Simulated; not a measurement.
# FH₃NPZn: a spread of methods and bases

Aim: run FH₃NPZn under a spread of inputs, and see what each costs and gives.

Program: an electronic-structure code, Gaussian basis. Level of theory: the settings change from run to run. These are calculated values, not measurements.

## Step 1: The molecule

An earlier PBE0-D4 in a triple-zeta def2 set relaxation fixed the geometry.

SMILES `N[PH][Zn][F]`, 7 atoms, charge 0, spin multiplicity 1.

Atoms are counted from 1 here; the program's logs count them from 0.

Bond lengths: N1–P2 1.714 Å, N1–H5 1.007 Å, N1–H6 1.007 Å, P2–Zn3 2.280 Å, P2–H7 1.421 Å, Zn3–F4 1.764 Å. Angles: P2–N1–H5 113.5°, P2–N1–H6 121.3°, H5–N1–H6 111.4°, N1–P2–Zn3 106.7°, N1–P2–H7 99.4°, Zn3–P2–H7 94.2°, P2–Zn3–F4 176.9°.

## Step 2: LC-wPBE/pcseg-2

Options: a grid of angular degree 11, the search for lower states set to light.

File in.yaml:

```yaml
crystal:
  periodic: [false, false, false]
  atoms:
    - {symbol: N, position_ang: [-0.431991, 1.363751, -0.293802]}
    - {symbol: P, position_ang: [0.441327, 0.462493, 0.872908]}
    - {symbol: Zn, position_ang: [0.182854, -1.736574, 0.329316]}
    - {symbol: F, position_ang: [-0.101977, -3.435776, -0.047572]}
    - {symbol: H, position_ang: [-1.285907, 1.762120, 0.062635]}
    - {symbol: H, position_ang: [-0.547979, 1.027342, -1.235538]}
    - {symbol: H, position_ang: [1.743684, 0.556654, 0.312053]}
basis:
  gaussian: {orbitals: pcseg-2, final_grid: {core_spheres: 5, valence_spheres: 4, degree: 11}}
hamiltonian: {xc: {name: LC-wPBE}}
scf: {lower_state_search: light}
```

Command:

```console
> dft run in.yaml --threads 2 --pin off --events-out ev --progress --plain --max-ram 4352MiB
```

The program printed:

```text
Functional definition: LC-wPBE
  name "LC-wPBE"
  cite "Vydrov & Scuseria, J. Chem. Phys. 125, 234109 (2006) doi:10.1063/1.2409292"
  cite "Heyd & Scuseria, J. Chem. Phys. 120, 7274 (2004) doi:10.1063/1.1668634"
  cite "Ernzerhof & Perdew, J. Chem. Phys. 109, 3313 (1998) doi:10.1063/1.476928"
  cite "Perdew, Burke & Ernzerhof, Phys. Rev. Lett. 77, 3865 (1996) doi:10.1103/PhysRevLett.77.3865"
  parent pbe
  parameter omega = 0.4/bohr
  exchange = pbe_x_sr(omega) + exact_x_lr(omega)
  correlation = pbe_c
1180 factors; their error is unknown
273 factors; integrals over basis functions are off by at most 3.6e-5 eV
mean field evaluation 1: about -61950.1873 eV, gradient 7.0e1 eV
mean field evaluation 2: about -61945.9894 eV, gradient 9.7e1 eV
mean field evaluation 4: about -61957.6977 eV, gradient 3.9e0 eV
mean field evaluation 8: about -61957.6488 eV, gradient 8.9e-1 eV
mean field evaluation 16: about -61957.6496 eV, gradient 1.1e-4 eV
mean field -61957.64957159 eV, -2276.9016253528 hartree, gradient 4.7e-5 eV, S^2 0.000000; 0 other end points of the search recorded, 0 dependent functions left out
reference -61957.64957160 eV, -2276.9016253530 hartree; 32, 32 occupied and 160, 160 virtual orbitals, 1180 factors
Total energy: -61957.64957160 eV, -2276.9016253530 hartree
```

Run time: 2.2 s. Hardware: 2 threads of Arm Neoverse V1, shared host.

## Step 3: wPBEh/x2c-TZVPPall

Changes to in.yaml since step 2:

```diff
@@ -11,4 +11,3 @@
 basis:
-  gaussian: {orbitals: pcseg-2, final_grid: {core_spheres: 5, valence_spheres: 4, degree: 11}}
-hamiltonian: {xc: {name: LC-wPBE}}
-scf: {lower_state_search: light}
+  gaussian: {orbitals: x2c-TZVPPall}
+hamiltonian: {xc: {name: wPBEh}}
```

Launched as before.

The program printed (excerpt; [...] marks lines left out):

```text
Functional definition: wPBEh
  name "wPBEh"
  cite "Heyd, Scuseria & Ernzerhof, J. Chem. Phys. 118, 8207 (2003) doi:10.1063/1.1564060"
  cite "Krukau, Vydrov, Izmaylov & Scuseria, J. Chem. Phys. 125, 224106 (2006) doi:10.1063/1.2404663"
  cite "Heyd & Scuseria, J. Chem. Phys. 120, 7274 (2004) doi:10.1063/1.1668634"
  cite "Ernzerhof & Perdew, J. Chem. Phys. 109, 3313 (1998) doi:10.1063/1.476928"
  cite "Perdew, Burke & Ernzerhof, Phys. Rev. Lett. 77, 3865 (1996) doi:10.1103/PhysRevLett.77.3865"
  parent pbe
[...]
1375 factors; their error is unknown
85 factors; integrals over basis functions are off by at most 6.0e-7 eV
[...]
mean field -62429.16434487 eV, -2294.2294736664 hartree, gradient 6.3e-5 eV, S^2 0.000000; 0 other end points of the search recorded, 0 dependent functions left out
reference -62429.16438618 eV, -2294.2294751845 hartree; 32, 32 occupied and 178, 178 virtual orbitals, 1375 factors
Total energy: -62429.16438618 eV, -2294.2294751845 hartree
Relativity: scalar
```

Wall time 5.5 s (2 threads of Arm Neoverse V1, shared host).

## Step 4: revPBE/def2-TZVPD

Changes to in.yaml since step 3:

```diff
@@ -11,3 +11,3 @@
 basis:
-  gaussian: {orbitals: x2c-TZVPPall}
-hamiltonian: {xc: {name: wPBEh}}
+  gaussian: {orbitals: def2-TZVPD}
+hamiltonian: {xc: {name: revPBE}}
```

The command is unchanged.

The program printed:

```text
Functional definition: revPBE
  name "revPBE"
  cite "Zhang & Yang, Phys. Rev. Lett. 80, 890 (1998) doi:10.1103/PhysRevLett.80.890"
  cite "Perdew, Burke & Ernzerhof, Phys. Rev. Lett. 77, 3865 (1996) doi:10.1103/PhysRevLett.77.3865"
  parameter kappa = 1.245
  parameter beta = 0.06672455060314922
  exchange = pbe_x(kappa = kappa, mu = beta*pi^2/3)
  correlation = pbe_c(beta = beta)
1268 factors; their error is unknown
mean field evaluation 1: about -61946.5427 eV, gradient 9.9e1 eV
mean field evaluation 2: about -61819.1084 eV, gradient 2.7e2 eV
mean field evaluation 4: about -61959.1082 eV, gradient 4.2e1 eV
mean field evaluation 8: about -61961.5298 eV, gradient 4.0e-1 eV
mean field evaluation 16: about -61961.4803 eV, gradient 4.0e-4 eV
mean field -61961.48031270 eV, -2277.0424024920 hartree, gradient 1.7e-5 eV, S^2 0.000000; 0 other end points of the search recorded, 0 dependent functions left out
reference -61961.48037780 eV, -2277.0424048844 hartree; 32, 32 occupied and 166, 166 virtual orbitals, 1268 factors
Total energy: -61961.48037780 eV, -2277.0424048844 hartree
```

It took 3.7 s on 2 threads of Arm Neoverse V1, shared host.

## Step 5: rPW86-PBE/def2-TZVP

This run has finite nuclei, D4 dispersion, relativity set to scalar.

Changes to in.yaml since step 4:

```diff
@@ -11,3 +11,3 @@
 basis:
-  gaussian: {orbitals: def2-TZVPD}
-hamiltonian: {xc: {name: revPBE}}
+  gaussian: {orbitals: def2-TZVP, nuclear_model: gaussian}
+hamiltonian: {xc: {name: rPW86-PBE}, dispersion: d4, pseudopotentials: {relativity: scalar}}
```

The command is unchanged.

The program printed:

```text
Functional definition: rPW86-PBE
  name "rPW86-PBE"
  cite "Murray, Lee & Langreth, J. Chem. Theory Comput. 5, 2754 (2009) doi:10.1021/ct900365q"
  cite "Perdew, Burke & Ernzerhof, Phys. Rev. Lett. 77, 3865 (1996) doi:10.1103/PhysRevLett.77.3865"
  parent pbe
  exchange = rpw86_x
  correlation = pbe_c
1173 factors; their error is unknown
mean field evaluation 1: about -62369.6396 eV, gradient 1.1e2 eV
mean field evaluation 2: about -62221.5913 eV, gradient 3.0e2 eV
mean field evaluation 4: about -62383.5144 eV, gradient 5.3e1 eV
mean field evaluation 8: about -62387.4061 eV, gradient 4.6e-1 eV
mean field evaluation 16: about -62387.3841 eV, gradient 5.8e-4 eV
mean field -62387.38406625 eV, -2292.6940767471 hartree, gradient 1.8e-5 eV, S^2 0.000000; 0 other end points of the search recorded, 0 dependent functions left out
reference -62387.38418068 eV, -2292.6940809522 hartree; 32, 32 occupied and 133, 133 virtual orbitals, 1173 factors
Total energy: -62387.53395290 eV, -2292.6995849796 hartree
Relativity: scalar
```

It took 5.5 s on 2 threads of Arm Neoverse V1, shared host.

## Step 6: PBEsol/6-31G

This run has a grid of angular degree 23, D4 dispersion.

Changes to in.yaml since step 5:

```diff
@@ -11,3 +11,4 @@
 basis:
-  gaussian: {orbitals: def2-TZVP, nuclear_model: gaussian}
-hamiltonian: {xc: {name: rPW86-PBE}, dispersion: d4, pseudopotentials: {relativity: scalar}}
+  gaussian: {orbitals: 6-31G, final_grid: {core_spheres: 8, valence_spheres: 7, degree: 23}}
+hamiltonian: {xc: {name: PBEsol}, dispersion: d4}
+output: {forces: true}
```

The command is unchanged.

The program printed (excerpt; [...] marks lines left out):

```text
Functional definition: PBEsol
  name "PBEsol"
  cite "Perdew et al., Phys. Rev. Lett. 100, 136406 (2008) doi:10.1103/PhysRevLett.100.136406"
  cite "Perdew, Burke & Ernzerhof, Phys. Rev. Lett. 77, 3865 (1996) doi:10.1103/PhysRevLett.77.3865"
  parent pbesol
[...]
735 factors; integrals over basis functions are off by at most 3.1e-4 eV
[...]
mean field -61870.30479704 eV, -2273.6917640922 hartree, gradient 3.0e-5 eV, S^2 0.000000; 0 other end points of the search recorded, 0 dependent functions left out
[...]
reference -61870.30484310 eV, -2273.6917657850 hartree; 32, 32 occupied and 34, 34 virtual orbitals, 735 factors
Total energy: -61870.34786376 eV, -2273.6933467650 hartree
Atom 0 at    -0.431991     1.363751    -0.293802 Å, force    -1.079610     0.493859    -0.966866 eV/Å
Atom 1 at     0.441327     0.462493     0.872908 Å, force     0.567431    -1.176449     1.645179 eV/Å
Atom 2 at     0.182854    -1.736574     0.329316 Å, force    -0.125727    -0.588451     0.000162 eV/Å
Atom 3 at    -0.101977    -3.435776    -0.047572 Å, force     0.055698     0.434127     0.089092 eV/Å
Atom 4 at    -1.285907     1.762120     0.062635 Å, force    -0.396634     0.557624     0.229762 eV/Å
Atom 5 at    -0.547979     1.027342    -1.235538 Å, force     0.143716     0.067567    -0.753357 eV/Å
Atom 6 at     1.743684     0.556654     0.312053 Å, force     0.835126     0.211725    -0.243971 eV/Å
Dipole moment:    -0.163747     0.391791    -0.201563 e Å
```

It took 1.2 s on 2 threads of Arm Neoverse V1, shared host.

Largest force 2.101 eV/Å, dipole 2.26 D.

## Step 7: PBEsol/def2-TZVP

Options: unrestricted orbitals, D3(BJ) with three-body dispersion.

Changes to in.yaml since step 6:

```diff
@@ -11,4 +11,4 @@
 basis:
-  gaussian: {orbitals: 6-31G, final_grid: {core_spheres: 8, valence_spheres: 7, degree: 23}}
-hamiltonian: {xc: {name: PBEsol}, dispersion: d4}
-output: {forces: true}
+  gaussian: {orbitals: def2-TZVP}
+magnetization: {spin_polarized: true, initial_magnetization: 0}
+hamiltonian: {xc: {name: PBEsol}, dispersion: d3bjatm}
```

Launched as before.

The program printed:

```text
Functional definition: PBEsol
  name "PBEsol"
  cite "Perdew et al., Phys. Rev. Lett. 100, 136406 (2008) doi:10.1103/PhysRevLett.100.136406"
  cite "Perdew, Burke & Ernzerhof, Phys. Rev. Lett. 77, 3865 (1996) doi:10.1103/PhysRevLett.77.3865"
  parent pbesol
  exchange = pbesol_x
  correlation = pbesol_c
1173 factors; their error is unknown
mean field evaluation 1: about -61869.5741 eV, gradient 7.2e1 eV
mean field evaluation 2: about -61746.8939 eV, gradient 1.9e2 eV
mean field evaluation 4: about -61882.4746 eV, gradient 2.8e1 eV
mean field evaluation 8: about -61884.6568 eV, gradient 2.5e-1 eV
mean field evaluation 16: about -61884.6389 eV, gradient 2.5e-3 eV
mean field -61884.63891052 eV, -2274.2185330468 hartree, gradient 2.7e-5 eV, S^2 0.000000; 0 other end points of the search recorded, 0 dependent functions left out
reference -61884.63895672 eV, -2274.2185347446 hartree; 32, 32 occupied and 133, 133 virtual orbitals, 1173 factors
Total energy: -61884.69645503 eV, -2274.2206477684 hartree
```

Run time: 4.7 s. Hardware: 2 threads of Arm Neoverse V1, shared host.

⟨S²⟩ 0.000.

## Step 8: CAM-B3LYP/aug-pcseg-2

Set apart from the defaults: charge -1, multiplicity 2, atoms shaken by 0.08 Å, density fitting with def2-universal-jkfit.

File in.yaml:

```yaml
crystal:
  periodic: [false, false, false]
  atoms:
    - {symbol: N, position_ang: [-0.483726, 1.387041, -0.248625]}
    - {symbol: P, position_ang: [0.488611, 0.412264, 0.869076]}
    - {symbol: Zn, position_ang: [0.256498, -1.815298, 0.321998]}
    - {symbol: F, position_ang: [-0.172826, -3.375382, -0.057499]}
    - {symbol: H, position_ang: [-1.430182, 1.839943, 0.096325]}
    - {symbol: H, position_ang: [-0.650054, 1.150165, -1.200250]}
    - {symbol: H, position_ang: [1.612641, 0.529835, 0.365389]}
basis:
  gaussian: {orbitals: aug-pcseg-2, fitting: {mean_field: def2-universal-jkfit}}
total_charge: -1
magnetization: {spin_polarized: true, initial_magnetization: 1}
hamiltonian: {xc: {name: CAM-B3LYP}}
```

The command is unchanged.

The program printed (excerpt; [...] marks lines left out):

```text
Functional definition: CAM-B3LYP
  name "CAM-B3LYP"
  cite "Yanai, Tew & Handy, Chem. Phys. Lett. 393, 51 (2004) doi:10.1016/j.cplett.2004.06.011"
  cite "Iikura, Tsuneda, Yanai & Hirao, J. Chem. Phys. 115, 3540 (2001) doi:10.1063/1.1383587"
  cite "Becke, Phys. Rev. A 38, 3098 (1988) doi:10.1103/PhysRevA.38.3098"
  cite "Lee, Yang & Parr, Phys. Rev. B 37, 785 (1988) doi:10.1103/PhysRevB.37.785"
  cite "Vosko, Wilk & Nusair, Can. J. Phys. 58, 1200 (1980) doi:10.1139/p80-159"
[...]
  # Exact exchange under (alpha + beta erf(omega r))/r, Becke's under what is left of 1/r.
[...]
600 factors; integrals over basis functions are off by at most 1.1e0 eV
600 factors; integrals over basis functions are off by at most 1.6e-3 eV
[...]
mean field -61970.38179649 eV, -2277.3695259876 hartree, gradient 9.7e-6 eV, S^2 0.751526; 6 other end points of the search recorded, 0 dependent functions left out
reference -61970.38192298 eV, -2277.3695306359 hartree; 33, 32 occupied and 259, 260 virtual orbitals, 600 factors
Total energy: -61970.38192298 eV, -2277.3695306359 hartree
```

Wall time 85 s (2 threads of Arm Neoverse V1, shared host); peak memory 1.2 GiB.

⟨S²⟩ 0.752.

## Step 9: LC-wPBE/cc-pVDZ

File in.yaml:

```yaml
crystal:
  periodic: [false, false, false]
  atoms:
    - {symbol: N, position_ang: [-0.431991, 1.363751, -0.293802]}
    - {symbol: P, position_ang: [0.441327, 0.462493, 0.872908]}
    - {symbol: Zn, position_ang: [0.182854, -1.736574, 0.329316]}
    - {symbol: F, position_ang: [-0.101977, -3.435776, -0.047572]}
    - {symbol: H, position_ang: [-1.285907, 1.762120, 0.062635]}
    - {symbol: H, position_ang: [-0.547979, 1.027342, -1.235538]}
    - {symbol: H, position_ang: [1.743684, 0.556654, 0.312053]}
basis:
  gaussian: {orbitals: cc-pVDZ}
hamiltonian: {xc: {name: LC-wPBE}}
output: {forces: true}
```

The command is unchanged.

The program printed (excerpt; [...] marks lines left out):

```text
Functional definition: LC-wPBE
  name "LC-wPBE"
  cite "Vydrov & Scuseria, J. Chem. Phys. 125, 234109 (2006) doi:10.1063/1.2409292"
  cite "Heyd & Scuseria, J. Chem. Phys. 120, 7274 (2004) doi:10.1063/1.1668634"
  cite "Ernzerhof & Perdew, J. Chem. Phys. 109, 3313 (1998) doi:10.1063/1.476928"
  cite "Perdew, Burke & Ernzerhof, Phys. Rev. Lett. 77, 3865 (1996) doi:10.1103/PhysRevLett.77.3865"
  parent pbe
[...]
1262 factors; their error is unknown
302 factors; integrals over basis functions are off by at most 1.4e-4 eV
[...]
mean field -61954.97744401 eV, -2276.8034264755 hartree, gradient 1.5e-5 eV, S^2 0.000000; 0 other end points of the search recorded, 0 dependent functions left out
[...]
reference -61954.97744402 eV, -2276.8034264758 hartree; 32, 32 occupied and 72, 72 virtual orbitals, 1262 factors
Total energy: -61954.97744402 eV, -2276.8034264758 hartree
Atom 0 at    -0.431991     1.363751    -0.293802 Å, force     0.010658     0.253596    -0.126837 eV/Å
Atom 1 at     0.441327     0.462493     0.872908 Å, force     0.128760    -0.561076     0.234877 eV/Å
Atom 2 at     0.182854    -1.736574     0.329316 Å, force    -0.103290    -0.215058    -0.019149 eV/Å
Atom 3 at    -0.101977    -3.435776    -0.047572 Å, force     0.099319     0.495857     0.099794 eV/Å
Atom 4 at    -1.285907     1.762120     0.062635 Å, force    -0.248167     0.116416     0.089853 eV/Å
Atom 5 at    -0.547979     1.027342    -1.235538 Å, force    -0.040961    -0.118525    -0.266182 eV/Å
Atom 6 at     1.743684     0.556654     0.312053 Å, force     0.153681     0.028788    -0.012356 eV/Å
Dipole moment:    -0.118756     0.387869    -0.159092 e Å
```

Run time: 3 s. Hardware: 2 threads of Arm Neoverse V1, shared host.

Largest force 0.622 eV/Å, dipole 2.09 D.

## Step 10: PBE/cc-pVTZ

Set apart from the defaults: unrestricted orbitals.

Changes to in.yaml since step 9:

```diff
@@ -11,4 +11,5 @@
 basis:
-  gaussian: {orbitals: cc-pVDZ}
-hamiltonian: {xc: {name: LC-wPBE}}
+  gaussian: {orbitals: cc-pVTZ}
+magnetization: {spin_polarized: true, initial_magnetization: 0}
+hamiltonian: {xc: {name: PBE}}
 output: {forces: true}
```

Launched as before.

The program printed (excerpt; [...] marks lines left out):

```text
Functional definition: PBE
  name "PBE"
  cite "Perdew, Burke & Ernzerhof, Phys. Rev. Lett. 77, 3865 (1996) doi:10.1103/PhysRevLett.77.3865"
  parent pbe
[...]
1276 factors; their error is unknown
[...]
mean field -61952.91175705 eV, -2276.7275138796 hartree, gradient 3.6e-5 eV, S^2 0.000000; 0 other end points of the search recorded, 0 dependent functions left out
[...]
reference -61952.91180720 eV, -2276.7275157229 hartree; 32, 32 occupied and 172, 172 virtual orbitals, 1276 factors
Total energy: -61952.91180720 eV, -2276.7275157229 hartree
Atom 0 at    -0.431991     1.363751    -0.293802 Å, force     0.100839     0.328746    -0.157147 eV/Å
Atom 1 at     0.441327     0.462493     0.872908 Å, force    -0.019920    -0.251784     0.507353 eV/Å
Atom 2 at     0.182854    -1.736574     0.329316 Å, force     0.040278     0.069892     0.036812 eV/Å
Atom 3 at    -0.101977    -3.435776    -0.047572 Å, force    -0.029855    -0.129813    -0.032683 eV/Å
Atom 4 at    -1.285907     1.762120     0.062635 Å, force    -0.309879     0.094296     0.118742 eV/Å
Atom 5 at    -0.547979     1.027342    -1.235538 Å, force    -0.049148    -0.111673    -0.335236 eV/Å
Atom 6 at     1.743684     0.556654     0.312053 Å, force     0.267685     0.000336    -0.137842 eV/Å
Dipole moment:    -0.137864     0.531078    -0.140872 e Å
```

It took 6.5 s on 2 threads of Arm Neoverse V1, shared host.

Largest force 0.567 eV/Å, dipole 2.72 D, ⟨S²⟩ 0.000.

## Step 11: The runs in one table

```csv
level,charge,multiplicity,geometry,functions,energy (eV),time
LC-wPBE/pcseg-2,0,1,relaxed,192,-61957.650,2.2 s
wPBEh/x2c-TZVPPall,0,1,relaxed,210,-62429.164,5.5 s
revPBE/def2-TZVPD,0,1,relaxed,198,-61961.480,3.7 s
rPW86-PBE/def2-TZVP,0,1,relaxed,165,-62387.534,5.5 s
PBEsol/6-31G,0,1,relaxed,66,-61870.348,1.2 s
PBEsol/def2-TZVP,0,1,relaxed,165,-61884.696,4.7 s
CAM-B3LYP/aug-pcseg-2,-1,2,shaken,292,-61970.382,85 s
LC-wPBE/cc-pVDZ,0,1,relaxed,104,-61954.977,3 s
PBE/cc-pVTZ,0,1,relaxed,204,-61952.912,6.5 s
```

## Step 12: What came out

```
                                         quantity                        value
                                             runs                            9
                                         quickest          PBEsol/6-31G, 1.2 s
                                          slowest  CAM-B3LYP/aug-pcseg-2, 85 s
spread of total energies, same state and geometry                     558.8 eV
                  dipole, same state and geometry               2.09 to 2.72 D
```

**Reading.** Run time spans a factor of 70, from PBEsol/6-31G to CAM-B3LYP/aug-pcseg-2. The jobs differ in tasks and options as well as level. Total energies at one charge and spin differ by 559 eV between levels, so only differences within one level mean anything. Some of these runs are scalar-relativistic and others not, which shifts the totals of all-electron atoms past neon by eV; core potentials, where a basis has them, take the core out of the total altogether. At the PBE0-D4/def2-TZVP geometry and in the same state, runs without warnings or point charges leave forces up to 2.10 eV/Å (PBEsol/6-31G). At that geometry and state the dipole changes by 30 % between the lowest and highest value.
